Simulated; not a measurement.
This script for a single point of CdSnTe2, space group R-3m with the program, Python API holds a mistake.

Contents of `cdsnte2.xyz`:
```text
4
Lattice="2.241987 1.2944118 7.10761782 -2.241987 1.2944118 7.10761782 0.0 -2.5888236 7.10761782" Properties=species:S:1:pos:R:3 pbc="T T T"
Cd    0.00000000    0.00000000    0.00000000
Sn    0.00000000   -0.00000000   10.66142672
Te    0.00000000   -0.00000000   15.89827688
Te    0.00000000   -0.00000000    5.42457656
```

`cdsnte2.py`:
```python
"""SCF run for CdSnTe2."""

import dft as az
from ase import Atoms
from ase.io import write
from pymatgen.core import Structure


def main() -> None:
    system = az.Crystal.from_extxyz("cdsnte2.xyz")

    # settings of the run
    setup = (
        system.calculation()
        .occupations(az.OccupationsMethod.FIXED)
        .kpoints(5)
        .functional("pbesol")
        .compute(bader_charges=True)
    )
    outcome = setup.run(threads=1)
    data = outcome.report

    print(f"free energy      {data['free_energy_ev']:.5f} eV")
    print(f"per atom         {data['free_energy_ev'] / len(outcome.lattice.sites):.5f} eV")
    print(f"SCF iterations   {data['n_iterations']}  (converged: {data['converged']})")

    charges = outcome.bader_charges()
    for atom in charges.atoms:
        print(f"Bader charge {atom.symbol:2s} {atom.partial_charge_e:+.3f} e")

    final = Structure(outcome.lattice.cell_ang, [s.symbol for s in outcome.lattice.sites], [s.position_frac for s in outcome.lattice.sites])
    # count neighbours out to a fixed multiple of the shortest distance
    for index, (site, neighbours) in enumerate(zip(final, final.get_all_neighbors(5.5))):
        first = min(n.nn_distance for n in neighbours)
        shell = [n for n in neighbours if n.nn_distance < 1.15 * first]
        mean = sum(n.nn_distance for n in shell) / len(shell)
        print(f"atom {index} {site.specie.symbol}: {len(shell)} neighbours within 1.15 of the shortest distance, mean {mean:.3f} A")

    image = Atoms([s.symbol for s in outcome.lattice.sites], positions=[s.position_ang for s in outcome.lattice.sites], cell=outcome.lattice.cell_ang, pbc=True)
    write("final.extxyz", image)


if __name__ == "__main__":
    main()
```

```console
$ python cdsnte2.py
DeckWarning: basis.ecutwfc = 420 eV, auto-derived from the records' recommended cutoffs: set by Cd (normal level)
RunWarning: iter 1: σ=0 fill of 33 bands saw a band overlap (occupied 9.3137 eV > unoccupied 9.0665 eV) — on an unconverged iterate often a transient of an unconverged empty band; one that stands at [...]
RunWarning: the bands overlap at the fill by count (33 filled at each k-point of a channel): the highest filled level, 9.285847 eV at k-index 6, stands 0.2415 eV over the lowest empty one, 9.044396 [...]
free energy      -27937.80686 eV
per atom         -6984.45171 eV
SCF iterations   7  (converged: True)
Bader charge Cd +0.535 e
Bader charge Sn +0.660 e
Bader charge Te -0.597 e
Bader charge Te -0.597 e
atom 0 Cd: 6 neighbours within 1.15 of the shortest distance, mean 3.088 A
atom 1 Sn: 6 neighbours within 1.15 of the shortest distance, mean 3.194 A
atom 2 Te: 6 neighbours within 1.15 of the shortest distance, mean 3.141 A
atom 3 Te: 6 neighbours within 1.15 of the shortest distance, mean 3.141 A
```
(Warnings from the package without file and line, shortened.)

No error stopped it. What is wrong with the input all the same?

The fault: fixed occupations, though the bands overlap at this level of theory. Mended:

```diff
--- before
+++ after
@@ -14,3 +14,3 @@
         system.calculation()
-        .occupations(az.OccupationsMethod.FIXED)
+        .occupations("fermi_dirac", width=0.1)
         .kpoints(5)
```

With that change:

```console
$ python cdsnte2.py
DeckWarning: basis.ecutwfc = 420 eV, auto-derived from the records' recommended cutoffs: set by Cd (normal level)
free energy      -27937.85022 eV
per atom         -6984.46256 eV
SCF iterations   6  (converged: True)
Bader charge Cd +0.497 e
Bader charge Sn +0.639 e
Bader charge Te -0.568 e
Bader charge Te -0.568 e
atom 0 Cd: 6 neighbours within 1.15 of the shortest distance, mean 3.088 A
atom 1 Sn: 6 neighbours within 1.15 of the shortest distance, mean 3.194 A
atom 2 Te: 6 neighbours within 1.15 of the shortest distance, mean 3.141 A
atom 3 Te: 6 neighbours within 1.15 of the shortest distance, mean 3.141 A
```
(Warnings from the package without file and line.)

File `final.extxyz` afterwards:
```text
4
Lattice="2.241987001758342 1.2944117989848207 7.10761782 -2.241987001758342 1.2944117989848207 7.10761782 0.0 -2.5888235979696415 7.10761782" Properties=species:S:1:pos:R:3 pbc="T T T"
Cd       0.00000000       0.00000000       0.00000000
Sn       0.00000000       0.00000000      10.66142673
Te       0.00000000       0.00000000      15.89827689
Te       0.00000000       0.00000000       5.42457657
```

What to keep in mind:
- Total energies depend on the potentials; only differences at equal settings carry meaning.
- The mesh is modest for a metal, so energies can be off by several to tens of meV an atom and pressures by half a GPa or more; differences at equal mesh fare better.
- The structure comes from a database of computed cells and needn't be a stable or known phase.
- Finished in 22 s on 1 thread of Arm Neoverse V1, on a shared host, peak memory 0.52 GiB.
